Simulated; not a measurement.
# MoP: stress in a strained cell

MoP is deformed so: equal xx and yy strain of -1 %. What stress and forces result, by LAPW, PAW and all-electron datasets made for the crystal?

Program: an electronic-structure code. Level of theory: DFT PBEsol, scalar-relativistic. These are calculated values, not measurements.

## (1) The system as given

The structure is hexagonal, space group P-6m2 (No. 187). The conventional cell has a = 3.223 Å, b = 3.223 Å, c = 3.191 Å, α = 90.00°, β = 90.00°, γ = 120.00°. Mo (site symmetry -6m2) is surrounded by 6 P at 2.45 Å. P (site symmetry -6m2) is surrounded by 6 Mo at 2.45 Å.

Structure file:

```xyz
2
Lattice="3.2230 0.0000 0.0000 -1.6115 2.7912 0.0000 0.0000 0.0000 3.1910" Properties=species:S:1:pos:R:3 pbc="T T T"
Mo    0.0000    0.0000    0.0000
P     0.0000    1.8608    1.5955
```

Atoms are numbered in the order of the input: Mo1, P2.

## (2) After the deformation

Space group P-6m2 before, P-6m2 after.

## (3) All-electron LAPW

Contents of input.yaml:

```yaml
crystal:
  lattice:
    - [3.190770053, 0.0, 0.0]
    - [-1.5953850265, 2.7632879235, 0.0]
    - [0.0, 0.0, 3.191]
  atoms:
    - { symbol: Mo, position: [0.0, 0.0, 0.0] }
    - { symbol: P, position: [0.3333333333, 0.6666666667, 0.5] }
kpoints:
  mp_grid: { grid: [15, 15, 13] }
  band_path:
    path:
      - [0.0, 0.0, 0.0]
      - [0.5, 0.0, 0.0]
      - [0.3333333333, 0.3333333333, 0.0]
      - [0.0, 0.0, 0.0]
      - [0.0, 0.0, 0.5]
      - [0.5, 0.0, 0.5]
      - [0.3333333333, 0.3333333333, 0.5]
      - [0.0, 0.0, 0.5]
      - [0.5, 0.0, 0.5]
    npoints: 5
scf:
  occupations: { method: fermi_dirac, width: 0.08 }
hamiltonian:
  xc: pbesol
  pseudopotentials: { kind: all_electron, lapw: { basis_error: 0.00025 } }
output:
  forces: true
  stress: true
  eigenvalues: true
```

Command:

```sh
$ dft run input.yaml --threads 1 --pin off --max-ram 3072MiB --backend cpu --events-out ev --progress --plain --runs-dir out
```

Output, cut to the lines that bear on the results:

```text
LAPW: plane waves up to 8.900 Å⁻¹, error target 2.5e-4 eV per atom; small_component_spin mean_spin; P in spheres of 1.101 Å, 13 of its electrons in bands, Dirac shells []; Mo in spheres of 1.336 Å, 30 of its electrons in bands, Dirac shells []
[...]
Pseudopotentials: kind: all_electron
Pseudopotential: Mo, LAPW, valence charge 30, Koelling and Harmon's equation, gaussian nucleus
Pseudopotential: P, LAPW, valence charge 13, Koelling and Harmon's equation, gaussian nucleus
Functional definition: PBEsol
[...]
Crystal: 2 atoms, lattice volume = 28.135 Å³
Basis set: ecut = 301.795369445965 eV, 339 PW (Γ), exchange–correlation at level 2
Bands: 26, of which v1, the nominal top of the filled ones, is band 22 counted from 1 (21 counted from 0)
Symmetry: 12 space group operations
Space group: P-6m2 (ITA 187), of the structure as read, at distance tolerance 3.0e-5 Å
k-points: 189 of 2925 (time reversal used)
[...]
SCF iter   1: F=—  HF=-119415.144770 eV  |F-HF|=—  |Δ(HF+E_count)|=         —  Δρ=6.65e-2  dr2=1.58e0  ethr=3.66e-3  ⟨swp⟩=2.0  Hψ=31361  notcnv=0
[...]
the basis was enlarged: its passes take 750.9 KiB over the memory plan, 1 of 1 planned eigensolver slots
[...]
SCF iter   7: F=-119414.191752 eV  HF=-119414.191752 eV  |F-HF|=1.72e-9  |Δ(HF+E_count)|=   1.26e-7  Δρ=3.65e-6  dr2=3.13e-9  ethr=6.58e-10  ⟨swp⟩=2.1  Hψ=14364  notcnv=0
[...]
NSCF: frozen V_eff on 41 k-points
SCF converged after 7 iterations
Free energy (F): -119414.191752 eV
[...]
E sigma→0 (E₀):  -119414.182816 eV
Entropy (-TS):   -0.017872 eV (-8.936 meV/atom)
Fermi energy:    19.581720 eV
[...]
--- Forces (eV/Å), atoms counted from 1 ---
  atom   1  Mo    -0.00000000    -0.00000000     0.00000000
  atom   2  P      0.00000000    -0.00000000     0.00000000
[...]
--- Stress (GPa, compression-positive) ---
        1.670986      -0.000000       0.000000
       -0.000000       1.670986       0.000000
        0.000000       0.000000      -1.144187
  P = ⅓ Tr σ = 0.7326 GPa (7.326 kbar)
--- Band table (eV; the first three rows and the last of 189) ---
[...]
```

Wall time 31 s (1 thread of Intel Xeon 6975P-C (Granite Rapids), shared host); peak memory 0.61 GiB.

Result: pressure 0.73 GPa; no gap.

## (4) PAW on the default files

Contents of input.yaml:

```yaml
crystal:
  lattice:
    - [3.190770053, 0.0, 0.0]
    - [-1.5953850265, 2.7632879235, 0.0]
    - [0.0, 0.0, 3.191]
  atoms:
    - { symbol: Mo, position: [0.0, 0.0, 0.0] }
    - { symbol: P, position: [0.3333333333, 0.6666666667, 0.5] }
kpoints:
  mp_grid: { grid: [15, 15, 13] }
scf:
  occupations: { method: fermi_dirac, width: 0.08 }
hamiltonian:
  xc: pbesol
  pseudopotentials: { kind: paw }
output:
  forces: true
  stress: true
  eigenvalues: true
  efg: { contact_densities: true }
```

Command:

```sh
$ dft run input.yaml --threads 1 --pin off --max-ram 3072MiB --backend cpu --events-out ev --progress --plain --runs-dir out
```

Output, cut to the lines that bear on the results:

```text
Mo: output.efg is read without spin–orbit coupling, which moves field gradients at and beside such atoms by some per cent and up to a factor of two; PAW files take it under magnetization.noncollinear and magnetization.spin_orbit
[...]
Pseudopotentials: kind: paw
Pseudopotential: Mo, paw, valence charge 14, recommended cutoff 420 eV (normal)
Pseudopotential: P, paw, valence charge 5, recommended cutoff 420 eV (normal)
[... 1 set-up line as earlier in the session ...]
[...]
Crystal: 2 atoms, lattice volume = 28.135 Å³
Basis set: ecut = 420 eV, 551 PW (Γ), exchange–correlation on 48×48×48 points (8 copies of the dense FFT grid, shifted against one another)
Bands: 14, of which v1, the nominal top of the filled ones, is band 10 counted from 1 (9 counted from 0)
[... 2 set-up lines as earlier in the session ...]
[...]
--- Forces (eV/Å), atoms counted from 1 ---
  atom   1  Mo    -0.00000000    -0.00000000     0.00000000
  atom   2  P      0.00000000    -0.00000000     0.00000000
[...]
--- Stress (GPa, compression-positive) ---
        1.646424      -0.000000       0.000000
       -0.000000       1.646424       0.000000
        0.000000       0.000000      -1.182402
  P = ⅓ Tr σ = 0.7035 GPa (7.035 kbar)
--- PAW observables at the nuclei: V_zz in 10²¹ V/m², potentials from the cell's mean, atoms counted from 1 ---
  atom   1  Mo V_zz =    +0.826688   η = 0.0000   by run symmetry: allowed
            electrostatic potential = -6358.970799 V   contact ρ = 594297.075961 e/Å³
  atom   2  P  V_zz =    -0.776604   η = 0.0000   by run symmetry: allowed
            electrostatic potential = -1504.280600 V   contact ρ = 15960.082409 e/Å³
--- Band table (eV; the first three rows and the last of 189) ---
  k-point 0: bands = ["-43.5144", "-17.7122", "-17.4713", "-17.4713", "3.5124", "13.2279", "14.2653", "14.2653", "16.7828", "17.8551", "17.8551", "21.8130", "21.8130", "23.2172"]
[...]
```

Wall time 3.7 s (1 thread of Intel Xeon 6975P-C (Granite Rapids), shared host); peak memory 0.44 GiB.

Result: pressure 0.70 GPa; no gap; Vzz Mo1 0.83 (η = 0.00), P2 -0.78 (η = 0.00) (10²¹ V/m²).

## (5) All-electron PAW on datasets made for the crystal

Edit input.yaml of step 4 so:

```diff
@@ -14,3 +14,3 @@
   xc: pbesol
-  pseudopotentials: { kind: paw }
+  pseudopotentials: { kind: all_electron, datasets: crystal }
 output:
```

Command:

```sh
$ dft run input.yaml --threads 1 --pin off --max-ram 3072MiB --backend cpu --events-out ev --progress --plain --runs-dir out
```

Output, cut to the lines that bear on the results:

```text
[...]
band count auto-derived: 11 (N_el = 11.0; filled up to band 6; 10 by the electrons, moments and atoms)
Mo: output.efg is read without spin–orbit coupling, which moves field gradients at and beside such atoms by some per cent and up to a factor of two; PAW files take it under magnetization.noncollinear and magnetization.spin_orbit
[...]
[... 1 set-up line as earlier in the session ...]
Pseudopotential: Mo, paw, valence charge 14, recommended cutoff 300 eV (normal), Koelling and Harmon's equation, gaussian nucleus
Pseudopotential: P, paw, valence charge 13, recommended cutoff 300 eV (normal), Koelling and Harmon's equation, gaussian nucleus
[... 1 set-up line as earlier in the session ...]
[...]
Crystal: 2 atoms, lattice volume = 28.135 Å³
Basis set: ecut = 300 eV, 339 PW (Γ), exchange–correlation on 40×40×40 points (8 copies of the dense FFT grid, shifted against one another)
[...]
--- Forces (eV/Å), atoms counted from 1 ---
  atom   1  Mo     0.00000000    -0.00000000     0.00000000
  atom   2  P      0.00000000    -0.00000000     0.00000000
[...]
--- Stress (GPa, compression-positive) ---
        1.671914      -0.000000       0.000000
       -0.000000       1.671914       0.000000
        0.000000       0.000000      -1.141059
  P = ⅓ Tr σ = 0.7343 GPa (7.343 kbar)
  It holds what live shells' own plane waves past their cutoff add
--- PAW observables at the nuclei: V_zz in 10²¹ V/m², potentials from the cell's mean, atoms counted from 1 ---
  atom   1  Mo V_zz =    +0.769523   η = 0.0000   by run symmetry: allowed
            electrostatic potential = -6357.170747 V   contact ρ = 594345.567952 e/Å³
  atom   2  P  V_zz =    -0.785746   η = 0.0000   by run symmetry: allowed
            electrostatic potential = -1502.796586 V   contact ρ = 15972.915376 e/Å³
--- Band table (eV; the first three rows and the last of 189) ---
  k-point 0: bands = ["5.5123", "15.2289", "16.2658", "16.2658", "18.7811", "19.8575", "19.8575", "23.8134", "23.8134"]
[...]
```

Run time: 12 s. Hardware: 1 thread of Intel Xeon 6975P-C (Granite Rapids), shared host; peak memory 0.66 GiB.

In short: pressure 0.73 GPa; no gap; Vzz Mo1 0.77 (η = 0.00), P2 -0.79 (η = 0.00) (10²¹ V/m²).

## (6) Stress and forces compared

Stress (GPa, compression positive):

```csv
method,xx,yy,zz,yz,xz,xy
LAPW,1.67,1.67,-1.14,0.00,0.00,0.00
PAW,1.65,1.65,-1.18,0.00,0.00,0.00
crystal datasets,1.67,1.67,-1.14,0.00,0.00,0.00
```

| method | pressure (GPa) | Vzz Mo1 (10²¹ V/m²) | Vzz P2 (10²¹ V/m²) | SCF cycles, all passes |
| --- | --- | --- | --- | --- |
| LAPW | 0.73 | – | – | 7 |
| PAW | 0.70 | 0.83 | -0.78 | 6 |
| crystal datasets | 0.73 | 0.77 | -0.79 | 9 |

## (7) Outcome

| quantity | value |
| --- | --- |
| pressure | LAPW 0.73, PAW 0.70, crystal datasets 0.73 GPa |
| largest shear or deviatoric stress (LAPW) | 1.88 GPa |

The largest part of the stress beyond the pressure is 1.88 GPa in size, in the zz component; the atoms are carried along and not relaxed. No run of the undeformed cell stands beside it, so the pressure holds what the given cell had before the change. PAW: stress within 0.04 GPa of LAPW. Crystal datasets: stress within 0.01 GPa of LAPW.
